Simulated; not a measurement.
# SrCu2Sb2: lattice vibrations and screening, part 4 of 4

Aim: for SrCu2Sb2, find the equilibrium cell, relax to small forces and stress, get the zone-centre modes and read the electric field gradients at the nuclei.

DFT LDA, scalar-relativistic, plane waves, PAW. Earlier steps stand in the parts before.

**6. Field gradients**

Contents of input.yaml:

```yaml
crystal:
  lattice:
    - [4.4798696354, 0.0, 0.0]
    - [0.0, 4.4798696354, 0.0]
    - [0.0, 0.0, 10.4807712116]
  atoms:
    - { symbol: Sr, position: [0.5, 0.0, 0.2371505231] }
    - { symbol: Sr, position: [0.0, 0.5, 0.7628494769] }
    - { symbol: Cu, position: [0.5, 0.0, 0.6324164958] }
    - { symbol: Cu, position: [0.0, 0.0, 0.0] }
    - { symbol: Cu, position: [0.0, 0.5, 0.3675835042] }
    - { symbol: Cu, position: [0.5, 0.5, 0.0] }
    - { symbol: Sb, position: [0.0, 0.5, 0.1282614148] }
    - { symbol: Sb, position: [0.5, 0.5, 0.5] }
    - { symbol: Sb, position: [0.0, 0.0, 0.5] }
    - { symbol: Sb, position: [0.5, 0.0, 0.8717385852] }
basis:
  ecutwfc: 420
kpoints:
  mp_grid: { grid: [8, 8, 4] }
hamiltonian:
  xc: lda
scf:
  occupations: { method: fermi_dirac, width: 0.15 }
output:
  forces: true
  stress: true
  eigenvalues: true
  efg: {}
checkpoint:
  read: start.run
  write: ck
  compress: false
  write_wavefunctions: false
  write_every: 100000
```

Run with:

```sh
dft run input.yaml --threads 2 --pin off --max-ram 6144MiB --backend cpu --events-out ev --progress --plain --runs-dir out
```

Standard output:

```text
Warning: RAYON_NUM_THREADS=2 ignored (pool sized by the plan → 2); use --threads N
band count auto-derived: 96 (N_el = 156.0; filled up to band 78; 94 by the electrons, moments and atoms)
Sr, Sb: output.efg is read without spin–orbit coupling, which moves field gradients at and beside such atoms by some per cent and up to a factor of two; PAW files take it under magnetization.noncollinear and magnetization.spin_orbit
Engine: dft, x86_64-unknown-linux-gnu
Pseudopotentials: kind: paw
Pseudopotential: Sr, paw, valence charge 10, recommended cutoff 420 eV (normal), Sr.paw
Pseudopotential: Cu, paw, valence charge 19, recommended cutoff 420 eV (normal), Cu.paw
Pseudopotential: Sb, paw, valence charge 15, recommended cutoff 420 eV (normal), Sb.paw
Functional definition: SPW92
  exchange = slater_x
  correlation = pw_c
Crystal: 10 atoms, lattice volume = 210.341 Å³
Basis set: ecut = 420 eV, 4155 PW (Γ)
Bands: 96, of which v1, the nominal top of the filled ones, is band 78 counted from 1 (77 counted from 0)
Symmetry: 16 space group operations
Space group: P4/nmm (ITA 129), of the structure as read, at distance tolerance 5.9e-5 Å
k-points: 45 of 256
Non-local potential: Sr, projectors of the file, l = 0: 3, l = 1: 2, l = 2: 2
Non-local potential: Cu, projectors of the file, l = 0: 3, l = 1: 2, l = 2: 3, l = 3: 1
Non-local potential: Sb, projectors of the file, l = 0: 2, l = 1: 2, l = 2: 2, l = 3: 2
PAW form: soft (Blöchl's): semilocal exchange-correlation on the pseudo side does not see the compensation charge
PAW frozen core: Sr, regenerated for the run's functional, and the local potential with it (the file was generated under x = pbe(κ = 0.804, μ = 0.2195149727645171), c = pbe(β = 0.06672455060314922))
PAW frozen core: Cu, regenerated for the run's functional, and the local potential with it (the file was generated under x = pbe(κ = 0.804, μ = 0.2195149727645171), c = pbe(β = 0.06672455060314922))
PAW frozen core: Sb, regenerated for the run's functional, and the local potential with it (the file was generated under x = pbe(κ = 0.804, μ = 0.2195149727645171), c = pbe(β = 0.06672455060314922))
PAW one-centre angular grid: Sr, 110 points (default); XC on 64 Gauss nodes
PAW one-centre angular grid: Cu, 590 points (default); XC on 64 Gauss nodes
PAW one-centre angular grid: Sb, 590 points (default); XC on 64 Gauss nodes
Initial density: read from a saved state, or passed on in memory by an earlier SCF of this step, an earlier step, the calling program or the single point that the run made first
Initial wavefunctions: pseudopotential atomic-orbital guess
Functional: x = slater, c = lda
iter 1 solved again at ethr=4.53e-6 eV; its pass at ethr=3.10e-3 eV (dr2=7.07e-3 eV) is discarded
SCF iter   1: F=—  HF=-58459.573261 eV  |F-HF|=—  |Δ(HF+E_count)|=         —  Δρ=3.94e-6  dr2=2.49e-8  ethr=4.53e-6  ⟨swp⟩=3.0  Hψ=28527  notcnv=0
eigensolver tolerance schedule: the retry pair's looser diagonalisation over-reported the residual by 283422.00 of it (diagonalisation noise at an unbounded share of the residual, at the tolerance the schedule requests for it); recorded, not acted on — ethr = c·dr2/N_el stays at c = 1.0e-1
preconditioner: auto → Kerker (q_TF=auto, 2.596 Å⁻¹)  [metal: Δε(μ)=0.033 eV  Ē_g=9.794 eV  σ=0.150 eV  W_gap=0.05  n_scr=56 (ndim 8)  ℏωp=22.9 eV  f_vac=0.000  D(μ)=2.72/eV (n_scr^D=16)]
SCF iter   2: F=—  HF=-58459.573274 eV  |F-HF|=—  |Δ(HF+E_count)|=   1.39e-5  Δρ=3.05e-6  dr2=1.06e-8  ethr=1.60e-11  ⟨swp⟩=5.1  Hψ=15642  notcnv=0
iter 3 did not close the SCF: its close was put off for the readings that it lacked (scf_convergence_deferred on its scf_iter line)
SCF iter   3: F=-58459.573274 eV  HF=-58459.573274 eV  |F-HF|=2.25e-9  |Δ(HF+E_count)|=   2.32e-9  Δρ=1.36e-6  dr2=2.19e-9  ethr=6.82e-12  ⟨swp⟩=2.0  Hψ=5209  notcnv=0
iter 4 did not close the SCF: its close was put off for the readings that it lacked (scf_convergence_deferred on its scf_iter line)
SCF iter   4: F=-58459.573274 eV  HF=-58459.573274 eV  |F-HF|=7.42e-10  |Δ(HF+E_count)|=  4.07e-10  Δρ=8.11e-7  dr2=8.55e-10  ethr=1.40e-12  ⟨swp⟩=1.0  Hψ=4320  notcnv=0
iter 5 did not close the SCF: its close was put off for the readings that it lacked (scf_convergence_deferred on its scf_iter line)
SCF iter   5: F=-58459.573274 eV  HF=-58459.573274 eV  |F-HF|=2.62e-10  |Δ(HF+E_count)|=  1.96e-10  Δρ=4.43e-7  dr2=3.11e-10  ethr=1.00e-12  ⟨swp⟩=1.0  Hψ=4320  notcnv=0
iter 6 did not close the SCF: its close was put off for the readings that it lacked (scf_convergence_deferred on its scf_iter line)
SCF iter   6: F=-58459.573274 eV  HF=-58459.573274 eV  |F-HF|=2.18e-10  |Δ(HF+E_count)|=  1.46e-11  Δρ=3.90e-7  dr2=2.43e-10  ethr=1.00e-12  ⟨swp⟩=1.0  Hψ=4320  notcnv=0
SCF iter   7: F=-58459.573274 eV  HF=-58459.573274 eV  |F-HF|=1.46e-10  |Δ(HF+E_count)|=  1.46e-11  Δρ=3.53e-7  dr2=2.01e-10  ethr=1.00e-12  ⟨swp⟩=1.3  Hψ=9182  notcnv=0
SCF 1 converged in 7 iterations: F = -58459.573274 eV  dr2 = 2.01e-10
SCF converged after 7 iterations
Free energy (F): -58459.573274 eV
Harris-Foulkes:  -58459.573274 eV  (|F-HF|=1.46e-10)
Internal energy: -58459.371119 eV  (E = F + TS)
E sigma→0 (E₀):  -58459.472197 eV
Entropy (-TS):   -0.202155 eV (-20.216 meV/atom)
Fermi energy:    12.449745 eV
--- Per-component energies (eV) ---
  E_band       = -2418.379791
  E_kinetic    = 2541.281427
  E_local      = -29012.710731  (includes V_loc(G=0)·N_el)
  E_nonlocal   = 3470.476662
  E_hartree    = 12836.459890
  E_xc         = -1256.878265
  E_vxc        = -1183.062231  (∫ρ·V_xc dr)
  E_paw        = -29290.686075  (= ΣΔE_a)
  E_vpaw       = -3907.287326  (= ΣTr[D̂ρ^β])
  E_aug_tail   = 0.000893  (compensation charges beyond the density's cutoff)
  E_ewald      = -17751.937126
  E_core_change = 4.622205  (= ΣΔE_core)
  E_smearing   = -0.202155  (= −TS)
  E_closure    = 0.000000  (closes the sum)
  Σ components = -58459.573274   (vs F -58459.573274, Δ=0.00e0)
--- Forces (eV/Å), atoms counted from 1 ---
  atom   1  Sr     0.00000000     0.00000000    -0.00010234
  atom   2  Sr     0.00000000     0.00000000     0.00010234
  atom   3  Cu     0.00000000     0.00000000    -0.00083156
  atom   4  Cu     0.00000000     0.00000000     0.00000000
  atom   5  Cu     0.00000000     0.00000000     0.00083156
  atom   6  Cu     0.00000000     0.00000000    -0.00000000
  atom   7  Sb     0.00000000     0.00000000    -0.00041023
  atom   8  Sb     0.00000000     0.00000000    -0.00000000
  atom   9  Sb     0.00000000     0.00000000     0.00000000
  atom  10  Sb     0.00000000     0.00000000     0.00041023
  max |Σ_I F_I| component: 0.00e0 eV/Å
--- Stress (GPa, compression-positive) ---
        0.000750       0.000000       0.000000
        0.000000       0.000750       0.000000
        0.000000       0.000000      -0.001561
  P = ⅓ Tr σ = -0.0000 GPa (-0.000 kbar)
--- PAW observables at the nuclei: V_zz in 10²¹ V/m², potentials from the cell's mean, atoms counted from 1 ---
  atom   1  Sr V_zz =    +1.627229   η = 0.0000   by run symmetry: allowed
            electrostatic potential = -5513.679256 V   contact ρ = none
  atom   2  Sr V_zz =    +1.627229   η = 0.0000   by run symmetry: allowed
            electrostatic potential = -5513.679256 V   contact ρ = none
  atom   3  Cu V_zz =    -2.027691   η = 0.0000   by run symmetry: allowed
            electrostatic potential = -3758.834528 V   contact ρ = none
  atom   4  Cu V_zz =    -0.809496   η = 0.0000   by run symmetry: allowed
            electrostatic potential = -3759.141149 V   contact ρ = none
  atom   5  Cu V_zz =    -2.027691   η = 0.0000   by run symmetry: allowed
            electrostatic potential = -3758.834528 V   contact ρ = none
  atom   6  Cu V_zz =    -0.809496   η = 0.0000   by run symmetry: allowed
            electrostatic potential = -3759.141149 V   contact ρ = none
  atom   7  Sb V_zz =    -0.635655   η = 0.0000   by run symmetry: allowed
            electrostatic potential = -8412.174015 V   contact ρ = none
  atom   8  Sb V_zz =   -24.453575   η = 0.0000   by run symmetry: allowed
            electrostatic potential = -8411.733898 V   contact ρ = none
  atom   9  Sb V_zz =   -24.453575   η = 0.0000   by run symmetry: allowed
            electrostatic potential = -8411.733898 V   contact ρ = none
  atom  10  Sb V_zz =    -0.635655   η = 0.0000   by run symmetry: allowed
            electrostatic potential = -8412.174015 V   contact ρ = none
--- Band table (eV; the first three rows and the last of 45) ---
  k-point 0: bands = ["-99.9628", "-99.9628", "-99.5940", "-99.5937", "-57.8063", "-57.8063", "-57.7739", "-57.7739", "-57.7739", "-57.7739", "-57.4324", "-57.4318", "-57.4158", "-57.4158", "-57.4123", "-57.4123", "-22.8996", "-22.8994", "-16.7609", "-16.7133", "-16.6216", "-16.5908", "-16.5908", "-16.5690", "-16.5498", "-16.5498", "-16.5482", "-16.4893", "-16.1418", "-16.1394", "-16.1370", "-16.1370", "-16.1367", "-16.1338", "-16.1319", "-16.1319", "-16.1270", "-16.1230", "-5.0890", "-5.0433", "-4.9570", "-4.9570", "-4.9544", "-4.9544", "0.0211", "1.5229", "2.6258", "4.8386", "6.7077", "7.2510", "7.3503", "7.3503", "8.0975", "8.3455", "8.4618", "8.4618", "8.8452", "8.8452", "8.8456", "8.9179", "8.9338", "8.9948", "8.9948", "9.0009", "9.3473", "9.4530", "9.5398", "9.7461", "9.7968", "9.8666", "9.8788", "9.8788", "10.3715", "10.3715", "12.4112", "12.5095", "12.7283", "12.8308", "12.8308", "12.9713", "14.3411", "14.6080", "14.6080", "14.6136", "14.7846", "15.0681", "15.0681", "16.0137", "16.2776", "16.3182", "16.7451", "16.8493", "16.9805", "16.9805", "17.2672", "18.2519"]
  k-point 1: bands = ["-99.9628", "-99.9628", "-99.5940", "-99.5937", "-57.8063", "-57.8063", "-57.7739", "-57.7739", "-57.7739", "-57.7739", "-57.4324", "-57.4318", "-57.4158", "-57.4158", "-57.4123", "-57.4123", "-22.8996", "-22.8994", "-16.7609", "-16.7133", "-16.6216", "-16.5908", "-16.5908", "-16.5690", "-16.5498", "-16.5498", "-16.5482", "-16.4893", "-16.1418", "-16.1394", "-16.1370", "-16.1370", "-16.1367", "-16.1338", "-16.1319", "-16.1319", "-16.1270", "-16.1230", "-5.0824", "-5.0501", "-4.9566", "-4.9566", "-4.9547", "-4.9547", "0.0350", "1.4676", "2.6865", "4.8387", "6.5172", "7.3503", "7.3503", "7.4729", "8.0442", "8.3402", "8.4856", "8.4856", "8.7563", "8.7563", "8.8463", "8.9235", "8.9321", "9.0018", "9.0716", "9.0716", "9.2956", "9.3541", "9.5398", "9.7955", "9.8666", "9.8948", "9.8948", "10.1501", "10.3195", "10.3195", "12.0615", "12.2370", "12.8578", "12.9621", "12.9621", "12.9999", "14.2282", "14.3452", "14.3937", "14.3937", "15.0182", "15.1019", "15.1019", "16.2791", "16.3163", "16.6580", "16.6623", "16.8956", "16.8956", "17.0368", "17.8097", "18.2342"]
  k-point 2: bands = ["-99.9628", "-99.9628", "-99.5940", "-99.5937", "-57.8063", "-57.8063", "-57.7739", "-57.7739", "-57.7739", "-57.7739", "-57.4324", "-57.4318", "-57.4158", "-57.4158", "-57.4123", "-57.4123", "-22.8995", "-22.8995", "-16.7609", "-16.7133", "-16.6216", "-16.5908", "-16.5908", "-16.5690", "-16.5498", "-16.5498", "-16.5482", "-16.4893", "-16.1418", "-16.1394", "-16.1370", "-16.1370", "-16.1367", "-16.1338", "-16.1319", "-16.1319", "-16.1270", "-16.1230", "-5.0670", "-5.0658", "-4.9558", "-4.9558", "-4.9556", "-4.9556", "0.0496", "1.4157", "2.7437", "4.8389", "6.3837", "7.3502", "7.3502", "7.6794", "7.9475", "8.3350", "8.5210", "8.5210", "8.6824", "8.6824", "8.8471", "8.9300", "8.9304", "9.0027", "9.1221", "9.1221", "9.2180", "9.3608", "9.5398", "9.7942", "9.8666", "9.9165", "9.9165", "10.2627", "10.2627", "10.7492", "11.2630", "12.1691", "13.0688", "13.1305", "13.1305", "13.3386", "13.5836", "14.1062", "14.1477", "14.1477", "15.1562", "15.1562", "15.5845", "16.2808", "16.3142", "16.5820", "16.7416", "16.7416", "17.2855", "17.4278", "17.9399", "18.5121"]
  k-point 44: bands = ["-99.9628", "-99.9628", "-99.5938", "-99.5938", "-57.8063", "-57.8063", "-57.7739", "-57.7739", "-57.7739", "-57.7739", "-57.4321", "-57.4321", "-57.4161", "-57.4161", "-57.4120", "-57.4120", "-22.8936", "-22.8936", "-16.6811", "-16.6811", "-16.6623", "-16.6623", "-16.5966", "-16.5966", "-16.5467", "-16.5467", "-16.5034", "-16.5034", "-16.1397", "-16.1397", "-16.1391", "-16.1391", "-16.1324", "-16.1324", "-16.1301", "-16.1301", "-16.1254", "-16.1254", "-5.0409", "-5.0409", "-5.0396", "-5.0396", "-5.0223", "-5.0223", "2.5116", "2.5116", "2.7133", "2.7133", "5.7311", "5.7311", "6.9686", "6.9686", "8.5730", "8.5730", "8.7164", "8.7164", "8.8189", "8.8189", "8.8759", "8.8759", "8.9894", "8.9894", "9.1701", "9.1701", "9.1953", "9.1953", "9.2032", "9.2032", "9.4565", "9.4565", "9.6232", "9.6232", "9.6550", "9.6550", "10.1036", "10.1036", "10.4626", "10.4626", "13.6052", "13.6052", "15.5185", "15.5185", "16.5901", "16.5901", "16.8246", "16.8246", "17.0702", "17.0702", "17.4850", "17.4850", "18.2201", "18.2201", "18.4305", "18.4305", "18.6818", "18.6818"]
```

It took 47 s on 2 threads of Intel Xeon at 2.50GHz (Skylake/Cascade Lake), shared host; peak memory 0.97 GiB.

Field gradients at the distinct sites:

| atom | V_zz (10²¹ V/m²) | η |
| --- | --- | --- |
| Sr1 | 1.63 | 0.00 |
| Cu3 | -2.03 | 0.00 |
| Cu4 | -0.809 | 0.00 |
| Sb7 | -0.636 | 0.00 |
| Sb8 | -24.45 | 0.00 |

**7. Summary of results**

This closing draws on all 4 parts. Changes of volume or cell count from the first structure of part 1.

| quantity | value |
| --- | --- |
| relaxed cell | a = 4.480 Å, b = 4.480 Å, c = 10.481 Å, α = 90.00°, β = 90.00°, γ = 90.00° |
| space group (0.01 Å) | P4/nmm (No. 129) |
| volume | 21.03 Å³/atom |
| formation energy (elements from runs with the same settings, not shown) | -0.47 eV/atom |
| optical modes at Γ | 29i to 210 cm⁻¹ |
| largest V_zz, in size | 24.45 ×10²¹ V/m² at Sb |

What this shows: The cell shrank by 6.2 % in volume on relaxing. Measured lattice constant a of SrCu2Sb2: 4.5162 Å (300 K; powder; “Crystal Growth and Physical Properties of SrCu2As2, SrCu2Sb2 and BaCu2Sb2”, 2011, arxiv:1112.2722). This calculation gives 4.480 Å (-0.8 %). Against the measured lattice constant c of SrCu2Sb2, 10.9008 Å (300 K; powder; “Crystal Growth and Physical Properties of SrCu2As2, SrCu2Sb2 and BaCu2Sb2”, 2011, arxiv:1112.2722), the calculated 10.481 Å is off by -3.9 %. That is the cell relaxed with LDA, without thermal expansion or zero-point motion. 2 of the 27 optical modes at Γ are imaginary, down to 29i cm⁻¹: the structure is a saddle point and would distort without enlarging its cell. The largest field gradient is at Sb8 (-24.45 ×10²¹ V/m²); where the nucleus has a quadrupole moment, the product sets the coupling seen in NMR or NQR. η is zero at all sites: each lies on an axis of threefold or higher symmetry, or has no gradient. Spin-orbit coupling is left out, which matters for gradients at heavy nuclei. Spin-orbit coupling is left out for Sb. In a metal such response values depend on mesh and smearing, which were not converged here.
